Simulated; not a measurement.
# In3Se: energy landscapes

Aim: for In3Se, relax the cell, disturb the structure and relax it again and break the symmetry and see whether a relaxation comes back.

Method: DFT r2SCAN, scalar-relativistic, plane waves, PAW.

## 1. The starting structure

It takes space group Pm-3m (No. 221, cubic). Conventional cell: a = 4.804 Å, b = 4.804 Å, c = 4.804 Å, α = 90.00°, β = 90.00°, γ = 90.00°. In (site symmetry 4/mmm) has 8 In at 3.40 Å and 4 Se at 3.40 Å in its first shell of neighbours. Se (site symmetry m-3m) has 12 In at 3.40 Å in its first shell of neighbours.

Coordinates:

```cif
data_structure
_symmetry_space_group_name_H-M 'P 1'
_symmetry_Int_Tables_number 1
_cell_length_a 4.8038
_cell_length_b 4.8038
_cell_length_c 4.8038
_cell_angle_alpha 90.000
_cell_angle_beta 90.000
_cell_angle_gamma 90.000
_cell_volume 110.85
loop_
_atom_site_label
_atom_site_type_symbol
_atom_site_fract_x
_atom_site_fract_y
_atom_site_fract_z
_atom_site_occupancy
In1 In 0.00000 0.50000 0.50000 1
In2 In 0.50000 0.00000 0.50000 1
In3 In 0.50000 0.50000 0.00000 1
Se1 Se 0.00000 0.00000 0.00000 1
```

Source of the structure: the Materials Project (structure only).

## 2. Quick check of gap, pressure and forces

input.yaml reads:

```yaml
crystal:
  lattice:
    - [4.803758, 0.0, 0.0]
    - [0.0, 4.803758, 0.0]
    - [0.0, 0.0, 4.803758]
  atoms:
    - { symbol: In, position: [0.0, 0.5, 0.5] }
    - { symbol: In, position: [0.5, 0.0, 0.5] }
    - { symbol: In, position: [0.5, 0.5, 0.0] }
    - { symbol: Se, position: [0.0, 0.0, 0.0] }
basis:
  ecutwfc: 500
kpoints:
  mp_grid: { grid: [4, 4, 4] }
hamiltonian:
  xc: r2scan
scf:
  occupations: { method: gaussian, width: 0.1 }
output:
  forces: true
  stress: true
  eigenvalues: true
```

Started as:

```bash
$ dft run input.yaml --threads 2 --pin off --max-ram 5120MiB --backend cpu --events-out ev --progress --plain --runs-dir out
```

The program printed (excerpt; [...] marks lines left out):

```text
[...]
SCF converged after 7 iterations
Free energy (F): -22314.013311 eV
[...]
E sigma→0 (E₀):  -22314.008135 eV
Entropy (-TS):   -0.010353 eV (-2.588 meV/atom)
Fermi energy:    8.933523 eV
[...]
--- Forces (eV/Å), atoms counted from 1 ---
  atom   1  In     0.00000000     0.00000000    -0.00000000
  atom   2  In     0.00000000    -0.00000000     0.00000000
  atom   3  In     0.00000000    -0.00000000    -0.00000000
  atom   4  Se    -0.00000000    -0.00000000     0.00000000
[...]
--- Stress (GPa, compression-positive) ---
       -1.111464       0.000000       0.000000
        0.000000      -1.111464       0.000000
        0.000000      -0.000000      -1.111464
  P = ⅓ Tr σ = -1.1115 GPa (-11.115 kbar)
--- Band table (eV; the first three rows and the last of 10) ---
[...]
```

Wall time 4.1 s (2 threads of Intel Xeon Platinum 8259CL at 2.50GHz (Skylake/Cascade Lake), shared host); peak memory 0.65 GiB.

From the probe: pressure -1.1 GPa, largest force 0.00 eV/Å, gap on this mesh none (metal). By this gap the next run takes a mesh of 10×10×10.

## 3. Relaxing cell and atoms

input.yaml, as its differences from that of step 2:

```diff
@@ -13,3 +13,3 @@
 kpoints:
-  mp_grid: { grid: [4, 4, 4] }
+  mp_grid: { grid: [10, 10, 10] }
 hamiltonian:
@@ -22 +22,10 @@
   eigenvalues: true
+  write_density: true
+  write_potential: true
+  elf: true
+  volumetric_format: npy
+relax:
+  adjacent_minimum: "off"
+  f_tol: 0.005
+  max_steps: 80
+  cell: { stress_tol: 0.05 }
```

Started as:

```bash
$ dft run input.yaml --threads 2 --pin off --max-ram 5120MiB --backend cpu --events-out ev --progress --plain --runs-dir out
```

The program printed:

```text
Warning: RAYON_NUM_THREADS=2 ignored (pool sized by the plan → 2); use --threads N
Engine: dft, x86_64-unknown-linux-gnu
Pseudopotentials: kind: paw
Pseudopotential: In, paw, valence charge 13, recommended cutoff 500 eV (meta_gga), In.paw
Pseudopotential: Se, paw, valence charge 16, recommended cutoff 500 eV (meta_gga), Se.paw
Functional definition: r2SCAN
  parameter k0 = 0.174
  parameter k1 = 0.065
  parameter a1 = 4.9479
  exchange = r2scan_x(k0 = k0, k1 = k1, a1 = a1)
  correlation = r2scan_c
Crystal: 4 atoms, lattice volume = 110.852 Å³
Basis set: ecut = 500 eV, 2801 PW (Γ), exchange–correlation on 144×144×144 points (64 copies of the dense FFT grid, shifted against one another)
Bands: 33, of which v1, the nominal top of the filled ones, is band 28 counted from 1 (27 counted from 0)
Symmetry: 48 space group operations
Space group: Pm-3m (ITA 221), of the structure as read, at distance tolerance 4.8e-5 Å
k-points: 56 of 1000
Non-local potential: In, projectors of the file, l = 0: 2, l = 1: 2, l = 2: 2, l = 3: 2
Non-local potential: Se, projectors of the file, l = 0: 2, l = 1: 2, l = 2: 3, l = 3: 1
PAW form: soft (Blöchl's): semilocal exchange-correlation on the pseudo side does not see the compensation charge
PAW frozen core: In, regenerated for the run's functional (the file was generated under x = pbe(κ = 0.804, μ = 0.2195149727645171), c = pbe(β = 0.06672455060314922))
PAW frozen core: Se, regenerated for the run's functional (the file was generated under x = pbe(κ = 0.804, μ = 0.2195149727645171), c = pbe(β = 0.06672455060314922))
PAW one-centre angular grid: In, 590 points (default); XC on 289 of its mesh's 2783 points in the sphere
PAW one-centre angular grid: Se, 590 points (default); XC on 160 Gauss nodes
Initial density: superposition of atomic densities (neutral atoms: chi_scale 0, normalization atom), corrected by the library's trained network
Initial wavefunctions: pseudopotential atomic-orbital guess
Functional: x = r2scan, c = r2scan; τ floored in thin density (d = 2e-4 eV/Å³)
SCF iter   1: F=—  HF=-22314.035047 eV  |F-HF|=—  |Δ(HF+E_count)|=         —  Δρ=6.86e-3  dr2=4.79e-2  dr2_τ=1.60e-3  ethr=1.77e-3  ⟨swp⟩=7.0  Hψ=7829  notcnv=0
preconditioner: auto → Kerker (q_TF=auto, 2.428 Å⁻¹)  [metal: Δε(μ)=0.024 eV  Ē_g=14.530 eV  σ=0.100 eV  W_gap=0.13  n_scr=26 (ndim 8)  ℏωp=23.7 eV  f_vac=0.000  D(μ)=1.86/eV (n_scr^D=6)]
SCF iter   2: F=—  HF=-22314.040854 eV  |F-HF|=—  |Δ(HF+E_count)|=   5.81e-3  Δρ=3.02e-3  dr2=1.32e-2  dr2_τ=3.77e-4  ethr=8.70e-5  ⟨swp⟩=2.0  Hψ=3757  notcnv=0  defer=34
SCF iter   3: F=—  HF=-22314.040434 eV  |F-HF|=—  |Δ(HF+E_count)|=   4.21e-4  Δρ=1.15e-3  dr2=2.88e-3  dr2_τ=2.33e-5  ethr=2.39e-5  ⟨swp⟩=2.6  Hψ=3347  notcnv=0  defer=34
SCF iter   4: F=—  HF=-22314.040750 eV  |F-HF|=—  |Δ(HF+E_count)|=   3.16e-4  Δρ=4.81e-4  dr2=6.65e-4  dr2_τ=7.63e-6  ethr=5.24e-6  ⟨swp⟩=2.0  Hψ=3322  notcnv=0  defer=34
SCF iter   5: F=—  HF=-22314.040777 eV  |F-HF|=—  |Δ(HF+E_count)|=   2.79e-5  Δρ=2.39e-4  dr2=1.84e-4  dr2_τ=2.11e-6  ethr=1.21e-6  ⟨swp⟩=2.0  Hψ=3075  notcnv=0  defer=34
SCF iter   6: F=—  HF=-22314.040803 eV  |F-HF|=—  |Δ(HF+E_count)|=   2.53e-5  Δρ=8.21e-5  dr2=1.16e-5  dr2_τ=1.23e-7  ethr=3.34e-7  ⟨swp⟩=2.2  Hψ=2721  notcnv=0  defer=34
SCF iter   7: F=—  HF=-22314.040810 eV  |F-HF|=—  |Δ(HF+E_count)|=   6.75e-6  Δρ=2.58e-5  dr2=1.15e-6  dr2_τ=8.90e-9  ethr=2.10e-8  ⟨swp⟩=2.0  Hψ=2233  notcnv=0  defer=34
SCF iter   8: F=-22314.040811 eV  HF=-22314.040811 eV  |F-HF|=1.06e-8  |Δ(HF+E_count)|=   1.25e-6  Δρ=5.00e-6  dr2=4.17e-8  dr2_τ=1.30e-9  ethr=1.82e-10  ⟨swp⟩=11.5  Hψ=13451  notcnv=0
SCF 1 converged in 8 iterations: F = -22314.040811 eV  dr2 = 4.17e-8
relax step   1: F+E_penalty+E_count = -22314.04081080 eV  Δ(F+E_penalty+E_count) = +0.000e0 eV  max|allowed force component| = 3.997e-29 eV/Å  Δτ_max = 0.0000 Å  P = -1.282 GPa  Ω = 110.852 Å³  (8 SCF iters, dr2 threshold 1.00e-7 eV, accepted)
Crystal: 4 atoms, lattice volume = 107.220 Å³
Basis set: ecut = 500 eV, 2777 PW (Γ), exchange–correlation on 144×144×144 points (64 copies of the dense FFT grid, shifted against one another)
Initial density: handed on by an earlier stage of this run
Initial wavefunctions: those handed on with the density
iter 1 solved again at ethr=3.82e-5 eV; its pass at ethr=3.10e-3 eV (dr2=2.10e-2 eV) is discarded
SCF iter   1: F=—  HF=-22314.006189 eV  |F-HF|=—  |Δ(HF+E_count)|=         —  Δρ=2.45e-3  dr2=2.10e-2  dr2_τ=1.49e-2  ethr=3.82e-5  ⟨swp⟩=1.0  Hψ=9202  notcnv=0
preconditioner: auto → Kerker (q_TF=auto, 2.441 Å⁻¹)  [metal: Δε(μ)=0.094 eV  Ē_g=14.545 eV  σ=0.100 eV  W_gap=0.44  n_scr=26 (ndim 8)  ℏωp=24.1 eV  f_vac=0.000  D(μ)=1.82/eV (n_scr^D=6)]
SCF iter   2: F=—  HF=-22314.058153 eV  |F-HF|=—  |Δ(HF+E_count)|=   5.20e-2  Δρ=5.99e-4  dr2=1.29e-3  dr2_τ=1.46e-4  ethr=3.81e-5  ⟨swp⟩=2.0  Hψ=2529  notcnv=0
SCF iter   3: F=—  HF=-22314.058044 eV  |F-HF|=—  |Δ(HF+E_count)|=   1.10e-4  Δρ=4.35e-4  dr2=7.29e-4  dr2_τ=4.94e-6  ethr=2.34e-6  ⟨swp⟩=2.0  Hψ=3141  notcnv=0
SCF iter   4: F=—  HF=-22314.057959 eV  |F-HF|=—  |Δ(HF+E_count)|=   8.48e-5  Δρ=2.11e-4  dr2=1.64e-4  dr2_τ=7.17e-7  ethr=1.32e-6  ⟨swp⟩=2.0  Hψ=2016  notcnv=0
SCF iter   5: F=—  HF=-22314.057956 eV  |F-HF|=—  |Δ(HF+E_count)|=   2.72e-6  Δρ=8.58e-5  dr2=1.56e-5  dr2_τ=1.62e-7  ethr=2.98e-7  ⟨swp⟩=2.0  Hψ=2214  notcnv=0
SCF iter   6: F=—  HF=-22314.057956 eV  |F-HF|=—  |Δ(HF+E_count)|=   1.36e-7  Δρ=2.09e-5  dr2=9.52e-7  dr2_τ=1.03e-8  ethr=2.83e-8  ⟨swp⟩=2.0  Hψ=2274  notcnv=0
SCF iter   7: F=-22314.057956 eV  HF=-22314.057956 eV  |F-HF|=4.11e-8  |Δ(HF+E_count)|=   2.81e-7  Δρ=7.12e-6  dr2=1.03e-7  dr2_τ=8.65e-10  ethr=7.27e-10  ⟨swp⟩=10.1  Hψ=14405  notcnv=0
SCF 2 converged in 7 iterations: F = -22314.057956 eV  dr2 = 1.03e-7
  Residual-converged pass: ⟨swp⟩=1.0  Hψ=2073  notcnv=0  max |occ|·‖R‖ = 7.1e-9 eV (tolerance 1.0e-8 eV)  dr2=1.03e-7  dr2_τ=8.65e-10  dr2_onsite=1.17e-9  max |Δocc| = 2.1e-10
relax step   2: F+E_penalty+E_count = -22314.05795649 eV  Δ(F+E_penalty+E_count) = -1.715e-2 eV  max|allowed force component| = 1.174e-29 eV/Å  Δτ_max = 0.0000 Å  P = -0.161 GPa  Ω = 107.220 Å³  energy of the carried Pulay correction = +3.592e-4 eV  (7 SCF iters, dr2 threshold 4.00e-7 eV, accepted)
Crystal: 4 atoms, lattice volume = 106.717 Å³
Basis set: ecut = 500 eV, 2721 PW (Γ), exchange–correlation on 144×144×144 points (64 copies of the dense FFT grid, shifted against one another)
iter 1 solved again at ethr=8.34e-7 eV; its pass at ethr=3.10e-3 eV (dr2=4.59e-4 eV) is discarded
SCF iter   1: F=—  HF=-22314.057203 eV  |F-HF|=—  |Δ(HF+E_count)|=         —  Δρ=3.50e-4  dr2=4.22e-4  dr2_τ=3.02e-4  ethr=8.34e-7  ⟨swp⟩=2.0  Hψ=8897  notcnv=0
preconditioner: auto → Kerker (q_TF=auto, 2.443 Å⁻¹)  [metal: Δε(μ)=0.076 eV  Ē_g=14.555 eV  σ=0.100 eV  W_gap=0.37  n_scr=26 (ndim 8)  ℏωp=24.1 eV  f_vac=0.000  D(μ)=1.80/eV (n_scr^D=6)]
SCF iter   2: F=—  HF=-22314.058248 eV  |F-HF|=—  |Δ(HF+E_count)|=   1.04e-3  Δρ=8.74e-5  dr2=2.57e-5  dr2_τ=2.98e-6  ethr=7.68e-7  ⟨swp⟩=2.0  Hψ=2323  notcnv=0
SCF iter   3: F=—  HF=-22314.058244 eV  |F-HF|=—  |Δ(HF+E_count)|=   3.75e-6  Δρ=6.25e-5  dr2=1.49e-5  dr2_τ=1.05e-7  ethr=4.67e-8  ⟨swp⟩=2.0  Hψ=3237  notcnv=0
SCF iter   4: F=—  HF=-22314.058242 eV  |F-HF|=—  |Δ(HF+E_count)|=   1.88e-6  Δρ=3.12e-5  dr2=3.68e-6  dr2_τ=1.63e-8  ethr=2.71e-8  ⟨swp⟩=2.0  Hψ=1984  notcnv=0
SCF iter   5: F=—  HF=-22314.058242 eV  |F-HF|=—  |Δ(HF+E_count)|=   2.03e-7  Δρ=1.25e-5  dr2=3.36e-7  dr2_τ=3.79e-9  ethr=6.68e-9  ⟨swp⟩=2.0  Hψ=2214  notcnv=0
SCF iter   6: F=-22314.058242 eV  HF=-22314.058242 eV  |F-HF|=4.59e-9  |Δ(HF+E_count)|=   1.60e-8  Δρ=3.36e-6  dr2=2.53e-8  dr2_τ=2.92e-10  ethr=1.18e-10  ⟨swp⟩=9.2  Hψ=12867  notcnv=0
SCF 3 converged in 6 iterations: F = -22314.058242 eV  dr2 = 2.53e-8
relax step   3: F+E_penalty+E_count = -22314.05824200 eV  Δ(F+E_penalty+E_count) = -2.855e-4 eV  max|allowed force component| = 1.162e-29 eV/Å  Δτ_max = 0.0000 Å  P = +0.013 GPa  Ω = 106.717 Å³  energy of the carried Pulay correction = +4.099e-4 eV  (6 SCF iters, dr2 threshold 6.50e-8 eV, accepted)
Initial wavefunctions: pseudopotential atomic-orbital guess (no wavefunctions were taken with the density)
iter 1 solved again at ethr=2.04e-7 eV; its pass at ethr=3.10e-3 eV (dr2=1.12e-4 eV) is discarded
SCF iter   1: F=—  HF=-22314.057892 eV  |F-HF|=—  |Δ(HF+E_count)|=         —  Δρ=3.09e-5  dr2=1.59e-7  dr2_τ=7.86e-7  ethr=2.04e-7  ⟨swp⟩=3.1  Hψ=12308  notcnv=0
preconditioner: auto → Kerker (q_TF=auto, 2.443 Å⁻¹)  [metal: Δε(μ)=0.069 eV  Ē_g=14.555 eV  σ=0.100 eV  W_gap=0.34  n_scr=26 (ndim 8)  ℏωp=24.1 eV  f_vac=0.000  D(μ)=1.80/eV (n_scr^D=6)]
SCF iter   2: F=—  HF=-22314.057896 eV  |F-HF|=—  |Δ(HF+E_count)|=   3.93e-6  Δρ=1.64e-5  dr2=4.96e-8  dr2_τ=2.06e-8  ethr=2.89e-10  ⟨swp⟩=2.2  Hψ=3405  notcnv=0
SCF iter   3: F=—  HF=-22314.057896 eV  |F-HF|=—  |Δ(HF+E_count)|=   1.34e-7  Δρ=2.43e-6  dr2=6.21e-9  dr2_τ=2.33e-10  ethr=9.01e-11  ⟨swp⟩=2.0  Hψ=3114  notcnv=0
SCF iter   4: F=—  HF=-22314.057896 eV  |F-HF|=—  |Δ(HF+E_count)|=   2.56e-9  Δρ=8.70e-7  dr2=1.36e-9  dr2_τ=4.26e-11  ethr=1.13e-11  ⟨swp⟩=2.0  Hψ=3394  notcnv=0
SCF iter   5: F=—  HF=-22314.057896 eV  |F-HF|=—  |Δ(HF+E_count)|=  8.91e-10  Δρ=4.64e-7  dr2=4.39e-10  dr2_τ=2.69e-12  ethr=2.47e-12  ⟨swp⟩=2.0  Hψ=3394  notcnv=0
SCF iter   6: F=—  HF=-22314.057896 eV  |F-HF|=—  |Δ(HF+E_count)|=  4.44e-10  Δρ=2.17e-7  dr2=5.81e-11  dr2_τ=1.86e-12  ethr=1.00e-12  ⟨swp⟩=2.3  Hψ=3016  notcnv=0
SCF iter   7: F=-22314.057896 eV  HF=-22314.057896 eV  |F-HF|=0.00e0  |Δ(HF+E_count)|=  2.18e-11  Δρ=4.46e-8  dr2=3.35e-12  dr2_τ=1.36e-13  ethr=1.00e-12  ⟨swp⟩=6.1  Hψ=8392  notcnv=0
SCF 4 converged in 7 iterations: F = -22314.057896 eV  dr2 = 3.35e-12
relax step   4: F+E_penalty+E_count = -22314.05789628 eV  Δ(F+E_penalty+E_count) = +3.457e-4 eV  max|allowed force component| = 2.385e-29 eV/Å  Δτ_max = 0.0000 Å  P = +0.008 GPa  Ω = 106.717 Å³  stress off target by 7.56e-3 GPa  SCF on the basis re-selected at this cell (its energy is not comparable with the rows above)  (7 SCF iters)
basis re-selected at this cell: Δ(F+E_penalty+E_count) = +3.457e-4 eV, ΔP = -0.005 GPa vs the last step (what re-selecting the basis moved, of the pressure what is left beyond the Pulay correction that the steps carried, after the strain that the cell walked since its last selection, with what the two solves' SCF thresholds leave and, on support functions, any second-order correction that the steps lacked; it is no measure of the basis error at this ecutwfc). This SCF's stress stands 7.56e-3 GPa from its target on what of the cell is left free (relax.cell.stress_tol is 5.00e-2 GPa) and its largest allowed force component is 2.38e-29 eV/Å (relax.f_tol is 5.00e-3 eV/Å): within both
SCF converged after 7 iterations
Free energy (F): -22314.057896 eV
Harris-Foulkes:  -22314.057896 eV  (|F-HF|=0.00e0)
Internal energy: -22314.048879 eV  (E = F + TS)
E sigma→0 (E₀):  -22314.053388 eV
Entropy (-TS):   -0.009017 eV (-2.254 meV/atom)
Fermi energy:    9.409046 eV
--- Per-component energies (eV) ---
  E_band       = -499.187917
  E_kinetic    = 838.457753
  E_local      = -5675.636670  (includes V_loc(G=0)·N_el)
  E_nonlocal   = 504.136492
  E_hartree    = 2472.371996
  E_xc         = -703.528258
  E_vxc        = -428.531392  (∫ρ·V_xc dr)
  E_paw        = -14464.851541  (= ΣΔE_a)
  E_vpaw       = -710.188619  (= ΣTr[D̂ρ^β])
  E_aug_tail   = -0.000187  (compensation charges beyond the density's cutoff)
  E_vtau       = 27.830769  (kinetic-family band-sum trace: ∫τ·v_τ [+ j·A + Jᵃ·Aᵃ] dr)
  E_ewald      = -5286.130330
  E_core_change = 1.131867  (= ΣΔE_core)
  E_smearing   = -0.009017  (= −TS)
  E_closure    = 0.000000  (closes the sum)
  Σ components = -22314.057896   (vs F -22314.057896, Δ=0.00e0)
--- Forces (eV/Å), atoms counted from 1 ---
  atom   1  In     0.00000000     0.00000000     0.00000000
  atom   2  In     0.00000000     0.00000000     0.00000000
  atom   3  In     0.00000000     0.00000000     0.00000000
  atom   4  Se     0.00000000     0.00000000    -0.00000000
  max |Σ_I F_I| component: 5.61e-29 eV/Å
--- Stress (GPa, compression-positive) ---
        0.007562      -0.000000      -0.000000
       -0.000000       0.007562      -0.000000
       -0.000000      -0.000000       0.007562
  P = ⅓ Tr σ = 0.0076 GPa (0.076 kbar)
--- Band table (eV; the first three rows and the last of 56) ---
  k-point 0: bands = ["-39.0748", "-39.0748", "-39.0748", "-39.0745", "-39.0745", "-6.1089", "-6.1018", "-6.1018", "-6.1018", "-5.9758", "-5.9758", "-5.8249", "-5.8249", "-5.8249", "-5.7211", "-5.7211", "-5.6921", "-5.6147", "-5.6147", "-5.6147", "-4.0854", "1.9244", "5.7810", "5.7810", "5.7810", "7.2901", "7.2901", "10.5400", "10.5400", "10.5400", "13.9448", "13.9448", "13.9448"]
  k-point 1: bands = ["-39.0748", "-39.0748", "-39.0748", "-39.0745", "-39.0745", "-6.0999", "-6.0989", "-6.0916", "-6.0916", "-5.9746", "-5.9693", "-5.8267", "-5.8258", "-5.8258", "-5.7277", "-5.7209", "-5.6976", "-5.6274", "-5.6274", "-5.6147", "-4.0666", "1.8841", "5.4266", "5.8422", "5.8422", "7.3342", "7.7208", "10.4709", "10.4709", "10.4816", "13.4610", "13.6914", "13.6914"]
  k-point 2: bands = ["-39.0748", "-39.0748", "-39.0748", "-39.0745", "-39.0745", "-6.0948", "-6.0706", "-6.0619", "-6.0619", "-5.9713", "-5.9507", "-5.8318", "-5.8283", "-5.8283", "-5.7473", "-5.7205", "-5.7132", "-5.6636", "-5.6636", "-5.6146", "-4.0155", "1.7662", "4.9095", "6.0162", "6.0162", "7.4601", "8.2849", "10.2335", "10.2335", "10.6112", "12.5845", "13.3464", "13.3464"]
  k-point 55: bands = ["-39.0748", "-39.0748", "-39.0748", "-39.0745", "-39.0745", "-6.1262", "-6.0018", "-6.0018", "-6.0018", "-5.9755", "-5.9755", "-5.9755", "-5.7861", "-5.7861", "-5.7650", "-5.7650", "-5.7650", "-5.6646", "-5.6646", "-5.6646", "-3.3865", "4.8637", "4.8637", "4.8637", "4.9208", "4.9208", "4.9208", "5.8449", "12.6848", "12.6848", "12.6848", "18.0309", "18.0309"]
--- Relaxed structure (3 steps of the walk, 3 accepted, 1 SCFs on fresh bases) ---
  F+E_penalty+E_count = -22314.05789628 eV   max|allowed force component| = 2.385e-29 eV/Å   (the final SCF, on the basis selected at the relaxed cell)
  cell:  # Å, volume = 106.7169 Å³
    - [4.743269125541451, -6.580260643323055e-34, -9.62964972193618e-34]
    - [-7.864213939581212e-34, 4.743269125541451, 6.419766481290787e-35]
    - [-9.62964972193618e-34, 6.419766481290787e-35, 4.743269125541451]
  atoms:
    - { symbol: In, position: [1.6705063205859795e-36, 0.5, 0.5] }
    - { symbol: In, position: [0.5, 6.0033820894850716e-37, 0.5] }
    - { symbol: In, position: [0.5, 0.5, 1.0440664503724781e-36] }
    - { symbol: Se, position: [1.503455688535502e-35, -6.5254153146998365e-37, -2.088132900744969e-37] }
```

It took 60 s on 2 threads of Intel Xeon Platinum 8259CL at 2.50GHz (Skylake/Cascade Lake), shared host; peak memory 0.82 GiB.

The steps of the relaxation:

```
step  energy from step 1 (eV/cell)  largest force component (eV/Å)  pressure (GPa)  volume (Å³)
   1                        0.0000                          0.0000           -1.28       110.85
   2                       -0.0171                          0.0000           -0.16       107.22
   3                       -0.0174                          0.0000            0.01       106.72
   4                       -0.0171                          0.0000            0.01       106.72
```

Step 1 is the start. Step 4 repeats the geometry before it on a plane-wave basis chosen anew for that cell, so its energy need not be comparable with the rows above.

|  | before | after | change |
| --- | --- | --- | --- |
| a (Å) | 4.804 | 4.743 | -1.3 % |
| b (Å) | 4.804 | 4.743 | -1.3 % |
| c (Å) | 4.804 | 4.743 | -1.3 % |
| volume (Å³/atom) | 27.71 | 26.68 | -3.7 % |
| shortest distance (Å) | 3.397 | 3.354 | -1.3 % |
| space group (0.01 Å) | Pm-3m | Pm-3m | same |

The run keeps the 48 symmetry operations of the start, so it could not have lowered the symmetry.

Density in a lattice plane of the grid's cell (edges 4.74 and 4.74 Å, at 0.000 of the third edge), which holds In and Se.

Values in e/Å³, 12 rows by 12 columns:
```
11.69  4.00  0.73  0.26  0.09  0.05  0.04  0.05  0.09  0.26  0.73  4.00
 1.03  0.73  0.39  0.17  0.09  0.08  0.08  0.08  0.09  0.17  0.39  0.73
 0.30  0.26  0.17  0.12  0.13  0.19  0.23  0.19  0.13  0.12  0.17  0.26
 0.10  0.09  0.09  0.13  0.30  0.83  1.33  0.83  0.30  0.13  0.09  0.09
 0.04  0.05  0.08  0.19  0.83  3.94  6.97  3.94  0.83  0.19  0.08  0.05
 0.03  0.04  0.08  0.23  1.33  6.97 12.97  6.97  1.33  0.23  0.08  0.04
 0.04  0.05  0.08  0.19  0.83  3.94  6.97  3.94  0.83  0.19  0.08  0.05
 0.10  0.09  0.09  0.13  0.30  0.83  1.33  0.83  0.30  0.13  0.09  0.09
 0.30  0.26  0.17  0.12  0.13  0.19  0.23  0.19  0.13  0.12  0.17  0.26
 1.03  0.73  0.39  0.17  0.09  0.08  0.08  0.08  0.09  0.17  0.39  0.73
11.69  4.00  0.73  0.26  0.09  0.05  0.04  0.05  0.09  0.26  0.73  4.00
45.31 11.69  1.03  0.30  0.10  0.04  0.03  0.04  0.10  0.30  1.03 11.69
```
Columns run along the first of these edges and rows up along the second, over one cell in 12 and 12 even steps from the bottom left corner. Atoms in the plane (fractional): In at (0.50, 0.50), Se at (0.00, 1.00).

ELF in the same plane.

Ten even steps from '0' (0.00) to '9' (0.79):
```
236999874100000147899963
678999853110001135899987
999998642111111124689999
999986421122222112468999
998764222222322222246789
665432222233333222223456
332211223333233332211223
111112233321012333221111
000112233200000233221100
000112333100000133321100
000112233200000233221100
111112233321012333221111
332211223333233332211223
665432222233333222223456
998764222222322222246789
999986421122222112468999
999998642111111124689999
678999853110001135899987
236999874100000147899963
125899974200000247999852
```
Columns run along the first of these edges and rows up along the second, over one cell in 24 and 20 even steps from the bottom left corner. Atoms in the plane (fractional): In at (0.50, 0.50), Se at (0.00, 1.00).

Both are smooth fields of the valence electrons: close to the nuclei they are not physical.

The highest ELF values outside the cores: 0.80 in the shell around Se, 0.8 Å from Se.

[end of part 1 of 3]
